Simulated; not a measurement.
**InH₃ (triplet): PBE, r2SCAN over a scan of the distance In1–H2, def2-SVP**

How well do these functionals follow the top wave-function level for InH₃ (triplet) over a scan of the distance In1–H2?

Program: an electronic-structure code, Gaussian basis. Level of theory: def2-SVP, all electrons in the functionals. These are calculated values, not measurements.

To be run: PBE, r2SCAN, at 1.426 Å; 1.595 Å; 1.760 Å; 1.925 Å; 2.101 Å; 2.404 Å; 2.753 Å; 3.197 Å; 3.885 Å; 4.777 Å; 6.088 Å.

32 further runs of the same task are left out: 6 for a known fault of the program, 20 that didn't finish, 6 set aside as unsound or not needed.

## Step 1: The geometry

The geometry derives from a PBE0/def2-TZVP stationary point (not a proven minimum). One bond is set to the value named and the two fragments are kept rigid. No spin-orbit coupling is included. Elements past krypton take def2 core potentials.

4 atoms, charge 0, spin multiplicity 3.

Atoms are counted from 1 here; the program's logs count them from 0.

Bond lengths: In1–H2 1.760 Å, H3–H4 0.769 Å.

No dispersion term is added.

The geometry shown and the zero of energy belong to the point 1.760 Å. The yardstick, FCI, and other wave-function levels (R restricted, U unrestricted, valence and pair active spaces) come from earlier runs.

## Step 2: PBE, 1.426 Å

in.yaml

```yaml
crystal:
  periodic: [false, false, false]
  atoms:
    - {symbol: In, position_ang: [0.000000, 0.014207, -0.038844]}
    - {symbol: H, position_ang: [0.000000, -1.398668, -0.231869]}
    - {symbol: H, position_ang: [0.384545, -0.109867, 2.328360]}
    - {symbol: H, position_ang: [-0.384545, -0.109867, 2.328360]}
basis:
  gaussian: {orbitals: def2-SVP}
magnetization: {spin_polarized: true, initial_magnetization: 2}
hamiltonian: {xc: {name: PBE}}
output: {orbitals: {seedname: orbitals}}
```

On the command line:

```sh
> dft run in.yaml --threads 1 --pin off --events-out ev --progress --plain --max-ram 2393MiB
```

What it wrote:

```text
Functional definition: PBE
  name "PBE"
  cite "Perdew, Burke & Ernzerhof, Phys. Rev. Lett. 77, 3865 (1996) doi:10.1103/PhysRevLett.77.3865"
  parent pbe
  parameter kappa = 0.804
  parameter beta = 0.06672455060314922
  exchange = pbe_x(kappa = kappa, mu = beta*pi^2/3)
  correlation = pbe_c(beta = beta)
490 factors; their error is unknown
mean field evaluation 1: about -5217.1648 eV, gradient 1.1e1 eV
mean field evaluation 2: about -5217.1414 eV, gradient 1.1e1 eV
mean field evaluation 4: about -5218.1422 eV, gradient 2.5e-1 eV
mean field evaluation 8: about -5218.1379 eV, gradient 4.9e-2 eV
mean field evaluation 16: about -5216.9582 eV, gradient 1.9e0 eV
mean field -5218.13786692 eV, -191.7630296286 hartree, gradient 1.3e-5 eV, S^2 2.001780; 2 other end points of the search recorded, 0 dependent functions left out
reference -5218.13790762 eV, -191.7630311243 hartree; 13, 11 occupied and 28, 30 virtual orbitals, 490 factors
Total energy: -5218.13790762 eV, -191.7630311243 hartree
```

Wall time 3.6 s (1 thread of AMD EPYC, shared host).

From the report: ⟨S²⟩ of the determinant 2.002 (pure triplet: 2.00).

## Step 3: PBE, 1.595 Å

in.yaml

```yaml
crystal:
  periodic: [false, false, false]
  atoms:
    - {symbol: In, position_ang: [0.000000, 0.015639, -0.038648]}
    - {symbol: H, position_ang: [0.000000, -1.564681, -0.254549]}
    - {symbol: H, position_ang: [0.384545, -0.108435, 2.328556]}
    - {symbol: H, position_ang: [-0.384545, -0.108435, 2.328556]}
basis:
  gaussian: {orbitals: def2-SVP}
magnetization: {spin_polarized: true, initial_magnetization: 2}
hamiltonian: {xc: {name: PBE}}
output: {orbitals: {seedname: orbitals}}
```

Same command.

What it wrote:

```text
Functional definition: PBE
  name "PBE"
  cite "Perdew, Burke & Ernzerhof, Phys. Rev. Lett. 77, 3865 (1996) doi:10.1103/PhysRevLett.77.3865"
  parent pbe
  parameter kappa = 0.804
  parameter beta = 0.06672455060314922
  exchange = pbe_x(kappa = kappa, mu = beta*pi^2/3)
  correlation = pbe_c(beta = beta)
490 factors; their error is unknown
mean field evaluation 1: about -5217.9403 eV, gradient 1.0e1 eV
mean field evaluation 2: about -5217.7395 eV, gradient 1.1e1 eV
mean field evaluation 4: about -5218.8742 eV, gradient 3.7e-1 eV
mean field evaluation 8: about -5218.8704 eV, gradient 4.6e-2 eV
mean field evaluation 16: about -5217.6849 eV, gradient 1.9e0 eV
mean field -5218.87040044 eV, -191.7899497389 hartree, gradient 1.0e-5 eV, S^2 2.002421; 0 other end points of the search recorded, 0 dependent functions left out
reference -5218.87044170 eV, -191.7899512550 hartree; 13, 11 occupied and 28, 30 virtual orbitals, 490 factors
Total energy: -5218.87044170 eV, -191.7899512550 hartree
```

It took 2.5 s on 1 thread of AMD EPYC, shared host.

From the report: ⟨S²⟩ of the determinant 2.002 (pure triplet: 2.00).

## Step 4: PBE, 1.760 Å

in.yaml

```yaml
crystal:
  periodic: [false, false, false]
  atoms:
    - {symbol: In, position_ang: [0.000000, 0.017034, -0.038458]}
    - {symbol: H, position_ang: [0.000000, -1.726316, -0.276632]}
    - {symbol: H, position_ang: [0.384545, -0.107040, 2.328746]}
    - {symbol: H, position_ang: [-0.384545, -0.107040, 2.328746]}
basis:
  gaussian: {orbitals: def2-SVP}
magnetization: {spin_polarized: true, initial_magnetization: 2}
hamiltonian: {xc: {name: PBE}}
output: {orbitals: {seedname: orbitals}}
```

The command is unchanged.

What it wrote:

```text
Functional definition: PBE
  name "PBE"
  cite "Perdew, Burke & Ernzerhof, Phys. Rev. Lett. 77, 3865 (1996) doi:10.1103/PhysRevLett.77.3865"
  parent pbe
  parameter kappa = 0.804
  parameter beta = 0.06672455060314922
  exchange = pbe_x(kappa = kappa, mu = beta*pi^2/3)
  correlation = pbe_c(beta = beta)
490 factors; their error is unknown
mean field evaluation 1: about -5218.1728 eV, gradient 9.9e0 eV
mean field evaluation 2: about -5217.7957 eV, gradient 1.1e1 eV
mean field evaluation 4: about -5219.0735 eV, gradient 5.1e-1 eV
mean field evaluation 8: about -5219.0715 eV, gradient 4.9e-2 eV
mean field evaluation 16: about -5219.0716 eV, gradient 5.7e-6 eV
mean field -5219.07155971 eV, -191.7973422055 hartree, gradient 5.7e-6 eV, S^2 2.003641; 2 other end points of the search recorded, 0 dependent functions left out
reference -5219.07160077 eV, -191.7973437144 hartree; 13, 11 occupied and 28, 30 virtual orbitals, 490 factors
Total energy: -5219.07160077 eV, -191.7973437144 hartree
```

Wall time 3 s (1 thread of AMD EPYC, shared host).

From the report: ⟨S²⟩ of the determinant 2.004 (pure triplet: 2.00).

## Step 5: PBE, 1.925 Å

in.yaml

```yaml
crystal:
  periodic: [false, false, false]
  atoms:
    - {symbol: In, position_ang: [0.000000, 0.018436, -0.038266]}
    - {symbol: H, position_ang: [0.000000, -1.888847, -0.298836]}
    - {symbol: H, position_ang: [0.384545, -0.105638, 2.328938]}
    - {symbol: H, position_ang: [-0.384545, -0.105638, 2.328938]}
basis:
  gaussian: {orbitals: def2-SVP}
magnetization: {spin_polarized: true, initial_magnetization: 2}
hamiltonian: {xc: {name: PBE}}
output: {orbitals: {seedname: orbitals}}
```

The command is unchanged.

What it wrote:

```text
Functional definition: PBE
  name "PBE"
  cite "Perdew, Burke & Ernzerhof, Phys. Rev. Lett. 77, 3865 (1996) doi:10.1103/PhysRevLett.77.3865"
  parent pbe
  parameter kappa = 0.804
  parameter beta = 0.06672455060314922
  exchange = pbe_x(kappa = kappa, mu = beta*pi^2/3)
  correlation = pbe_c(beta = beta)
490 factors; their error is unknown
mean field evaluation 1: about -5218.1636 eV, gradient 9.5e0 eV
mean field evaluation 2: about -5217.6728 eV, gradient 1.1e1 eV
mean field evaluation 4: about -5219.0314 eV, gradient 6.7e-1 eV
mean field evaluation 8: about -5219.0312 eV, gradient 5.7e-2 eV
mean field evaluation 16: about -5219.0313 eV, gradient 5.7e-6 eV
mean field -5219.03127322 eV, -191.7958617043 hartree, gradient 5.7e-6 eV, S^2 2.005638; 2 other end points of the search recorded, 0 dependent functions left out
reference -5219.03131427 eV, -191.7958632129 hartree; 13, 11 occupied and 28, 30 virtual orbitals, 490 factors
Total energy: -5219.03131427 eV, -191.7958632129 hartree
```

Wall time 3.1 s (1 thread of AMD EPYC, shared host).

From the report: ⟨S²⟩ of the determinant 2.006 (pure triplet: 2.00).

From 1.760 Å: +0.040 eV.

## Step 6: PBE, 2.101 Å

in.yaml

```yaml
crystal:
  periodic: [false, false, false]
  atoms:
    - {symbol: In, position_ang: [0.000000, 0.019928, -0.038062]}
    - {symbol: H, position_ang: [0.000000, -2.061735, -0.322456]}
    - {symbol: H, position_ang: [0.384545, -0.104146, 2.329142]}
    - {symbol: H, position_ang: [-0.384545, -0.104146, 2.329142]}
basis:
  gaussian: {orbitals: def2-SVP}
magnetization: {spin_polarized: true, initial_magnetization: 2}
hamiltonian: {xc: {name: PBE}}
output: {orbitals: {seedname: orbitals}}
```

Same command.

What it wrote:

```text
Functional definition: PBE
  name "PBE"
  cite "Perdew, Burke & Ernzerhof, Phys. Rev. Lett. 77, 3865 (1996) doi:10.1103/PhysRevLett.77.3865"
  parent pbe
  parameter kappa = 0.804
  parameter beta = 0.06672455060314922
  exchange = pbe_x(kappa = kappa, mu = beta*pi^2/3)
  correlation = pbe_c(beta = beta)
490 factors; their error is unknown
mean field evaluation 1: about -5218.0560 eV, gradient 9.1e0 eV
mean field evaluation 2: about -5217.5914 eV, gradient 1.1e1 eV
mean field evaluation 4: about -5218.8828 eV, gradient 8.2e-1 eV
mean field evaluation 8: about -5218.8861 eV, gradient 7.1e-2 eV
mean field evaluation 16: about -5217.6785 eV, gradient 2.0e0 eV
mean field -5218.88620173 eV, -191.7905304256 hartree, gradient 3.1e-5 eV, S^2 2.008155; 2 other end points of the search recorded, 0 dependent functions left out
reference -5218.88624299 eV, -191.7905319416 hartree; 13, 11 occupied and 28, 30 virtual orbitals, 490 factors
Total energy: -5218.88624299 eV, -191.7905319416 hartree
```

Run time: 3 s. Hardware: 1 thread of AMD EPYC, shared host.

From the report: ⟨S²⟩ of the determinant 2.008 (pure triplet: 2.00).

From 1.760 Å: +0.185 eV.

## Step 7: PBE, 2.404 Å

in.yaml

```yaml
crystal:
  periodic: [false, false, false]
  atoms:
    - {symbol: In, position_ang: [0.000000, 0.022495, -0.037712]}
    - {symbol: H, position_ang: [0.000000, -2.359379, -0.363120]}
    - {symbol: H, position_ang: [0.384545, -0.101579, 2.329492]}
    - {symbol: H, position_ang: [-0.384545, -0.101579, 2.329492]}
basis:
  gaussian: {orbitals: def2-SVP}
magnetization: {spin_polarized: true, initial_magnetization: 2}
hamiltonian: {xc: {name: PBE}}
output: {orbitals: {seedname: orbitals}}
```

Launched as before.

What it wrote:

```text
Functional definition: PBE
  name "PBE"
  cite "Perdew, Burke & Ernzerhof, Phys. Rev. Lett. 77, 3865 (1996) doi:10.1103/PhysRevLett.77.3865"
  parent pbe
  parameter kappa = 0.804
  parameter beta = 0.06672455060314922
  exchange = pbe_x(kappa = kappa, mu = beta*pi^2/3)
  correlation = pbe_c(beta = beta)
490 factors; their error is unknown
mean field evaluation 1: about -5217.8801 eV, gradient 8.3e0 eV
mean field evaluation 2: about -5217.7665 eV, gradient 9.0e0 eV
mean field evaluation 4: about -5218.6319 eV, gradient 8.3e-1 eV
mean field evaluation 8: about -5218.6363 eV, gradient 2.6e-2 eV
mean field evaluation 16: about -5217.0897 eV, gradient 2.4e0 eV
mean field -5218.63627767 eV, -191.7813458855 hartree, gradient 6.1e-5 eV, S^2 2.009282; 2 other end points of the search recorded, 0 dependent functions left out
reference -5218.63631871 eV, -191.7813473937 hartree; 13, 11 occupied and 28, 30 virtual orbitals, 490 factors
Total energy: -5218.63631871 eV, -191.7813473937 hartree
```

Wall time 2.2 s (1 thread of AMD EPYC, shared host).

From the report: ⟨S²⟩ of the determinant 2.009 (pure triplet: 2.00).

From 1.760 Å: +0.435 eV.

## Step 8: PBE, 2.753 Å

in.yaml

```yaml
crystal:
  periodic: [false, false, false]
  atoms:
    - {symbol: In, position_ang: [0.000000, 0.025453, -0.037308]}
    - {symbol: H, position_ang: [0.000000, -2.702209, -0.409957]}
    - {symbol: H, position_ang: [0.384545, -0.098621, 2.329896]}
    - {symbol: H, position_ang: [-0.384545, -0.098621, 2.329896]}
basis:
  gaussian: {orbitals: def2-SVP}
magnetization: {spin_polarized: true, initial_magnetization: 2}
hamiltonian: {xc: {name: PBE}}
output: {orbitals: {seedname: orbitals}}
```

Launched as before.

What it wrote:

```text
Functional definition: PBE
  name "PBE"
  cite "Perdew, Burke & Ernzerhof, Phys. Rev. Lett. 77, 3865 (1996) doi:10.1103/PhysRevLett.77.3865"
  parent pbe
  parameter kappa = 0.804
  parameter beta = 0.06672455060314922
  exchange = pbe_x(kappa = kappa, mu = beta*pi^2/3)
  correlation = pbe_c(beta = beta)
490 factors; their error is unknown
mean field evaluation 1: about -5217.7925 eV, gradient 7.8e0 eV
mean field evaluation 2: about -5217.9827 eV, gradient 6.9e0 eV
mean field evaluation 4: about -5218.4858 eV, gradient 4.0e-1 eV
mean field evaluation 8: about -5218.4842 eV, gradient 6.7e-2 eV
mean field evaluation 16: about -5218.4843 eV, gradient 4.0e-5 eV
mean field evaluation 32: about -5218.3980 eV, gradient 1.9e0 eV
mean field -5218.48427012 eV, -191.7757597110 hartree, gradient 3.9e-5 eV, S^2 2.005067; 4 other end points of the search recorded, 0 dependent functions left out
reference -5218.48431208 eV, -191.7757612533 hartree; 13, 11 occupied and 28, 30 virtual orbitals, 490 factors
Total energy: -5218.48431208 eV, -191.7757612533 hartree
```

Run time: 4.9 s. Hardware: 1 thread of AMD EPYC, shared host.

From the report: ⟨S²⟩ of the determinant 2.005 (pure triplet: 2.00).

From 1.760 Å: +0.587 eV.

## Step 9: PBE, 3.197 Å

in.yaml

```yaml
crystal:
  periodic: [false, false, false]
  atoms:
    - {symbol: In, position_ang: [0.000000, 0.029216, -0.036794]}
    - {symbol: H, position_ang: [0.000000, -3.138360, -0.469543]}
    - {symbol: H, position_ang: [0.384545, -0.094858, 2.330410]}
    - {symbol: H, position_ang: [-0.384545, -0.094858, 2.330410]}
basis:
  gaussian: {orbitals: def2-SVP}
magnetization: {spin_polarized: true, initial_magnetization: 2}
hamiltonian: {xc: {name: PBE}}
output: {orbitals: {seedname: orbitals}}
```

Same command.

What it wrote:

```text
Functional definition: PBE
  name "PBE"
  cite "Perdew, Burke & Ernzerhof, Phys. Rev. Lett. 77, 3865 (1996) doi:10.1103/PhysRevLett.77.3865"
  parent pbe
  parameter kappa = 0.804
  parameter beta = 0.06672455060314922
  exchange = pbe_x(kappa = kappa, mu = beta*pi^2/3)
  correlation = pbe_c(beta = beta)
490 factors; their error is unknown
mean field evaluation 1: about -5217.7798 eV, gradient 7.5e0 eV
mean field evaluation 2: about -5218.0165 eV, gradient 6.1e0 eV
mean field evaluation 4: about -5218.4231 eV, gradient 2.8e-1 eV
mean field evaluation 8: about -5218.4203 eV, gradient 4.4e-3 eV
mean field evaluation 16: about -5218.4203 eV, gradient 3.8e-5 eV
mean field evaluation 32: about -5218.3568 eV, gradient 1.8e0 eV
mean field -5218.42032307 eV, -191.7734097003 hartree, gradient 4.2e-6 eV, S^2 2.002222; 4 other end points of the search recorded, 0 dependent functions left out
reference -5218.42036718 eV, -191.7734113213 hartree; 13, 11 occupied and 28, 30 virtual orbitals, 490 factors
Total energy: -5218.42036718 eV, -191.7734113213 hartree
```

It took 4.6 s on 1 thread of AMD EPYC, shared host.

From the report: ⟨S²⟩ of the determinant 2.002 (pure triplet: 2.00).

From 1.760 Å: +0.651 eV.

## Step 10: PBE, 3.885 Å

in.yaml

```yaml
crystal:
  periodic: [false, false, false]
  atoms:
    - {symbol: In, position_ang: [0.000000, 0.035046, -0.035997]}
    - {symbol: H, position_ang: [0.000000, -3.814197, -0.561875]}
    - {symbol: H, position_ang: [0.384545, -0.089028, 2.331207]}
    - {symbol: H, position_ang: [-0.384545, -0.089028, 2.331207]}
basis:
  gaussian: {orbitals: def2-SVP}
magnetization: {spin_polarized: true, initial_magnetization: 2}
hamiltonian: {xc: {name: PBE}}
output: {orbitals: {seedname: orbitals}}
```

Launched as before.

What it wrote:

```text
Functional definition: PBE
  name "PBE"
  cite "Perdew, Burke & Ernzerhof, Phys. Rev. Lett. 77, 3865 (1996) doi:10.1103/PhysRevLett.77.3865"
  parent pbe
  parameter kappa = 0.804
  parameter beta = 0.06672455060314922
  exchange = pbe_x(kappa = kappa, mu = beta*pi^2/3)
  correlation = pbe_c(beta = beta)
490 factors; their error is unknown
mean field evaluation 1: about -5217.8078 eV, gradient 7.5e0 eV
mean field evaluation 2: about -5218.0058 eV, gradient 5.9e0 eV
mean field evaluation 4: about -5218.3962 eV, gradient 2.2e-1 eV
mean field evaluation 8: about -5218.3924 eV, gradient 2.5e-3 eV
mean field evaluation 16: about -5218.3924 eV, gradient 6.4e-6 eV
mean field evaluation 32: about -5217.1365 eV, gradient 2.2e0 eV
mean field -5218.39243648 eV, -191.7723848873 hartree, gradient 6.4e-6 eV, S^2 2.001635; 4 other end points of the search recorded, 0 dependent functions left out
reference -5218.39248273 eV, -191.7723865868 hartree; 13, 11 occupied and 28, 30 virtual orbitals, 490 factors
Total energy: -5218.39248273 eV, -191.7723865868 hartree
```

Run time: 4.8 s. Hardware: 1 thread of AMD EPYC, shared host.

From the report: ⟨S²⟩ of the determinant 2.002 (pure triplet: 2.00).

From 1.760 Å: +0.679 eV.

## Step 11: PBE, 4.777 Å

in.yaml

```yaml
crystal:
  periodic: [false, false, false]
  atoms:
    - {symbol: In, position_ang: [0.000000, 0.042606, -0.034964]}
    - {symbol: H, position_ang: [0.000000, -4.690428, -0.681585]}
    - {symbol: H, position_ang: [0.384545, -0.081468, 2.332240]}
    - {symbol: H, position_ang: [-0.384545, -0.081468, 2.332240]}
basis:
  gaussian: {orbitals: def2-SVP}
magnetization: {spin_polarized: true, initial_magnetization: 2}
hamiltonian: {xc: {name: PBE}}
output: {orbitals: {seedname: orbitals}}
```

Same command.

What it wrote:

```text
Functional definition: PBE
  name "PBE"
  cite "Perdew, Burke & Ernzerhof, Phys. Rev. Lett. 77, 3865 (1996) doi:10.1103/PhysRevLett.77.3865"
  parent pbe
  parameter kappa = 0.804
  parameter beta = 0.06672455060314922
  exchange = pbe_x(kappa = kappa, mu = beta*pi^2/3)
  correlation = pbe_c(beta = beta)
490 factors; their error is unknown
mean field evaluation 1: about -5217.8175 eV, gradient 7.4e0 eV
mean field evaluation 2: about -5217.9960 eV, gradient 5.9e0 eV
mean field evaluation 4: about -5218.3852 eV, gradient 2.1e-1 eV
mean field evaluation 8: about -5218.3816 eV, gradient 3.4e-3 eV
mean field evaluation 16: about -5218.3816 eV, gradient 1.2e-5 eV
mean field evaluation 32: about -5218.2806 eV, gradient 5.2e-1 eV
mean field -5218.38163540 eV, -191.7719879549 hartree, gradient 5.6e-6 eV, S^2 2.001604; 4 other end points of the search recorded, 0 dependent functions left out
reference -5218.38168241 eV, -191.7719896826 hartree; 13, 11 occupied and 28, 30 virtual orbitals, 490 factors
Total energy: -5218.38168241 eV, -191.7719896826 hartree
```

Run time: 6.5 s. Hardware: 1 thread of AMD EPYC, shared host.

From the report: ⟨S²⟩ of the determinant 2.002 (pure triplet: 2.00).

From 1.760 Å: +0.690 eV.

## Step 12: PBE, 6.088 Å

in.yaml

```yaml
crystal:
  periodic: [false, false, false]
  atoms:
    - {symbol: In, position_ang: [0.000000, 0.053716, -0.033446]}
    - {symbol: H, position_ang: [0.000000, -5.978252, -0.857525]}
    - {symbol: H, position_ang: [0.384545, -0.070358, 2.333758]}
    - {symbol: H, position_ang: [-0.384545, -0.070358, 2.333758]}
basis:
  gaussian: {orbitals: def2-SVP}
magnetization: {spin_polarized: true, initial_magnetization: 2}
hamiltonian: {xc: {name: PBE}}
output: {orbitals: {seedname: orbitals}}
```

Same command.

What it wrote:

```text
Functional definition: PBE
  name "PBE"
  cite "Perdew, Burke & Ernzerhof, Phys. Rev. Lett. 77, 3865 (1996) doi:10.1103/PhysRevLett.77.3865"
  parent pbe
  parameter kappa = 0.804
  parameter beta = 0.06672455060314922
  exchange = pbe_x(kappa = kappa, mu = beta*pi^2/3)
  correlation = pbe_c(beta = beta)
490 factors; their error is unknown
mean field evaluation 1: about -5217.8157 eV, gradient 7.4e0 eV
mean field evaluation 2: about -5217.9909 eV, gradient 5.9e0 eV
mean field evaluation 4: about -5218.3801 eV, gradient 2.0e-1 eV
mean field evaluation 8: about -5218.3766 eV, gradient 1.5e-3 eV
mean field evaluation 16: about -5218.3766 eV, gradient 8.9e-6 eV
mean field evaluation 32: about -5217.1185 eV, gradient 2.2e0 eV
mean field -5218.37661314 eV, -191.7718033900 hartree, gradient 8.9e-6 eV, S^2 2.001606; 4 other end points of the search recorded, 0 dependent functions left out
reference -5218.37666369 eV, -191.7718052480 hartree; 13, 11 occupied and 28, 30 virtual orbitals, 490 factors
Total energy: -5218.37666369 eV, -191.7718052480 hartree
```

Wall time 4.5 s (1 thread of AMD EPYC, shared host).

From the report: ⟨S²⟩ of the determinant 2.002 (pure triplet: 2.00).

From 1.760 Å: +0.695 eV.

## Step 13: r2SCAN, 1.426 Å

in.yaml

```yaml
crystal:
  periodic: [false, false, false]
  atoms:
    - {symbol: In, position_ang: [0.000000, 0.014207, -0.038844]}
    - {symbol: H, position_ang: [0.000000, -1.398668, -0.231869]}
    - {symbol: H, position_ang: [0.384545, -0.109867, 2.328360]}
    - {symbol: H, position_ang: [-0.384545, -0.109867, 2.328360]}
basis:
  gaussian: {orbitals: def2-SVP}
magnetization: {spin_polarized: true, initial_magnetization: 2}
hamiltonian: {xc: {name: r2SCAN}}
```

Same command.

What it wrote:

```text
Functional definition: r2SCAN
  name "r2SCAN"
  cite "Furness, Kaplan, Ning, Perdew & Sun, J. Phys. Chem. Lett. 11, 8208 (2020) doi:10.1021/acs.jpclett.0c02405"
  cite "Furness, Kaplan, Ning, Perdew & Sun, J. Phys. Chem. Lett. 11, 9248 (2020) doi:10.1021/acs.jpclett.0c03077"
  parent r2scan
  parameter k0 = 0.174
  parameter k1 = 0.065
  parameter a1 = 4.9479
  exchange = r2scan_x(k0 = k0, k1 = k1, a1 = a1)
  correlation = r2scan_c
490 factors; their error is unknown
mean field evaluation 1: about -5219.6305 eV, gradient 9.3e0 eV
mean field evaluation 2: about -5219.8582 eV, gradient 7.7e0 eV
mean field evaluation 4: about -5220.3449 eV, gradient 2.0e-1 eV
mean field evaluation 8: about -5220.3416 eV, gradient 1.8e-2 eV
mean field evaluation 16: about -5219.0741 eV, gradient 2.4e0 eV
mean field -5220.34156417 eV, -191.8440140085 hartree, gradient 4.4e-5 eV, S^2 2.004007; 2 other end points of the search recorded, 0 dependent functions left out
reference -5220.34158033 eV, -191.8440146027 hartree; 13, 11 occupied and 28, 30 virtual orbitals, 490 factors
Total energy: -5220.34158033 eV, -191.8440146027 hartree
```

Wall time 6 s (1 thread of AMD EPYC, shared host).

From the report: ⟨S²⟩ of the determinant 2.004 (pure triplet: 2.00).

(Continued in part 2 of 2.)
